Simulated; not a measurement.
# Molecular dynamics of K4H3F8

input.yaml

```yaml
accuracy: low
crystal:
  lattice:
    - [5.6695008268, 0.0, 0.0]
    - [0.0, 5.3921321432, 0.0]
    - [0.0, 0.0, 6.8171401675]
  atoms:
    - { symbol: K, position: [0.02723602, 0.03441384, 0.29051434] }
    - { symbol: K, position: [0.0159986, 0.01760137, 0.77113553] }
    - { symbol: H, position: [0.50864479, -0.02137493, 0.03667209] }
    - { symbol: F, position: [0.15930693, 0.63963522, -0.08846391] }
    - { symbol: F, position: [0.38064499, 0.11953787, 0.01815115] }
    - { symbol: F, position: [0.3470223, 0.8840534, 0.49594017] }
    - { symbol: F, position: [0.19817784, 0.34446345, 0.53194029] }
    - { symbol: K, position: [0.51301964, 0.5456589, 0.72984909] }
    - { symbol: K, position: [0.59209693, 0.54980136, 0.24036823] }
    - { symbol: H, position: [0.47694818, 0.03326178, 0.46759763] }
    - { symbol: H, position: [0.05562778, 0.48437667, 0.51061914] }
    - { symbol: F, position: [0.64614587, 0.17114663, 0.45404905] }
    - { symbol: F, position: [0.89240156, 0.63859543, 0.5311046] }
    - { symbol: F, position: [0.81629971, 0.34272408, -0.07368249] }
    - { symbol: F, position: [0.71100996, 0.89773379, 0.00505177] }
basis:
  ecutwfc: 420.0
kpoints:
  mp_grid: { grid: [2, 2, 2] }
hamiltonian:
  xc: pbe
scf:
  occupations: { method: fermi_dirac, width: 0.05 }
  lower_state_search: "off"
md:
  timestep: 0.5
  n_steps: 400
  ensemble: nvt_nose_hoover
  temperature: 1560.0
  initial_velocities: maxwell_boltzmann
  seed: 360313
  nose_hoover: { tau: 200.0, chain_length: 3 }
```

Command:

```bash
$ dft run input.yaml --threads 1 --pin off --max-ram 3072MiB --backend cpu --events-out ev --progress --plain --runs-dir out
```

It goes on from the last frame of an earlier run, with new velocities.

Output, in part (step lines):

```
md step     0: t =     0.00 fs  T =  1560.0 K  F+E_penalty+E_count = -12674.01727553 eV  E_kin = 2.823038 eV  conserved = -12671.19423715 eV  (17 SCF iters)
md step     1: t =     0.50 fs  T =  1573.2 K  F+E_penalty+E_count = -12674.04114017 eV  E_kin = 2.846876 eV  conserved = -12671.19426389 eV  (14 SCF iters)
md step     2: t =     1.00 fs  T =  1573.9 K  F+E_penalty+E_count = -12674.04243894 eV  E_kin = 2.848123 eV  conserved = -12671.19431528 eV  (14 SCF iters)
md step     3: t =     1.50 fs  T =  1562.4 K  F+E_penalty+E_count = -12674.02151774 eV  E_kin = 2.827381 eV  conserved = -12671.19413546 eV  (12 SCF iters)
md step     4: t =     2.00 fs  T =  1541.1 K  F+E_penalty+E_count = -12673.98230851 eV  E_kin = 2.788787 eV  conserved = -12671.19352020 eV  (14 SCF iters)
md step     5: t =     2.50 fs  T =  1515.3 K  F+E_penalty+E_count = -12673.93481538 eV  E_kin = 2.742235 eV  conserved = -12671.19257871 eV  (8 SCF iters)
md step     6: t =     3.00 fs  T =  1492.8 K  F+E_penalty+E_count = -12673.89319078 eV  E_kin = 2.701352 eV  conserved = -12671.19183833 eV  (7 SCF iters)
md step     7: t =     3.50 fs  T =  1479.0 K  F+E_penalty+E_count = -12673.86829769 eV  E_kin = 2.676433 eV  conserved = -12671.19186555 eV  (5 SCF iters)
[... lines left out ...]
md step   400: t =   200.00 fs  T =  1132.7 K  F+E_penalty+E_count = -12672.77877587 eV  E_kin = 2.049715 eV  conserved = -12671.19126206 eV  (16 SCF iters)
```

The steps, from the saved trajectory:

| time (fs) | T (K) | potential energy less start (eV) | conserved less start (meV/atom) |
| --- | --- | --- | --- |
| 0.0 | 1560 | 0.000 | 0.00 |
| 6.5 | 1416 | 0.262 | 0.10 |
| 13.0 | 1341 | 0.398 | 0.00 |
| 19.5 | 1188 | 0.678 | 0.24 |
| 26.0 | 1075 | 0.884 | 0.20 |
| 32.5 | 1369 | 0.355 | 0.14 |
| 39.0 | 1182 | 0.699 | 0.19 |
| 45.5 | 1611 | -0.076 | -0.06 |
| 52.0 | 1223 | 0.637 | 0.26 |
| 58.5 | 1476 | 0.183 | 0.09 |
| 65.0 | 1285 | 0.540 | 0.31 |
| 71.5 | 1402 | 0.333 | 0.14 |
| 78.0 | 1305 | 0.513 | -0.09 |
| 84.5 | 1019 | 1.037 | -0.10 |
| 91.0 | 1016 | 1.055 | 0.11 |
| 97.5 | 1313 | 0.524 | -0.04 |
| 104.0 | 1071 | 0.976 | -0.03 |
| 110.5 | 1192 | 0.769 | 0.07 |
| 117.0 | 1066 | 1.019 | 0.28 |
| 123.5 | 890 | 1.352 | 0.25 |
| 130.0 | 1143 | 0.907 | 0.13 |
| 136.5 | 1153 | 0.911 | 0.10 |
| 143.0 | 1202 | 0.835 | -0.24 |
| 149.5 | 1314 | 0.666 | 0.19 |
| 156.0 | 1696 | 0.002 | -0.02 |
| 162.5 | 1388 | 0.595 | 0.06 |
| 169.0 | 1432 | 0.543 | -0.06 |
| 175.5 | 1191 | 1.007 | 0.02 |
| 182.0 | 1074 | 1.248 | 0.15 |
| 188.5 | 1379 | 0.729 | 0.12 |
| 195.0 | 1285 | 0.936 | 0.08 |

All steps were run. The conserved energy stayed within 0.48 meV per atom of its start (net change 0.2 meV per atom), so the integration is sound. The mean temperature of the second half is 21 % below the set value. A run of 0.2 ps of so small a system gives no equilibrium averages. Limits of this set-up: coarse k mesh, odd electron count without spin, low accuracy level.

Mean squared displacements from the first frame to the last, about the centre of mass: K 0.10 Å², H 0.43 Å², F 0.40 Å².

Last frame:

```xyz
15
Lattice="5.6695 0.0000 0.0000 0.0000 5.3921 0.0000 0.0000 0.0000 6.8171" Properties=species:S:1:pos:R:3
K 0.533 0.304 1.887
K 0.360 0.166 5.103
H 3.158 0.384 -0.399
F 0.347 3.014 0.420
F 2.261 1.186 0.134
F 2.105 4.671 3.220
F 0.954 2.098 3.629
K 2.786 3.049 4.898
K 3.140 2.771 1.634
H 3.038 -0.064 3.122
H 0.316 2.778 4.062
F 3.829 0.780 2.848
F 4.697 3.741 3.711
F 4.910 1.322 -0.037
F 3.762 4.726 -0.464
```

Run time: 19 min on 1 thread of Intel(R) Xeon(R) Platinum 8488C (Sapphire Rapids), on a shared host, peak memory 0.68 GiB.
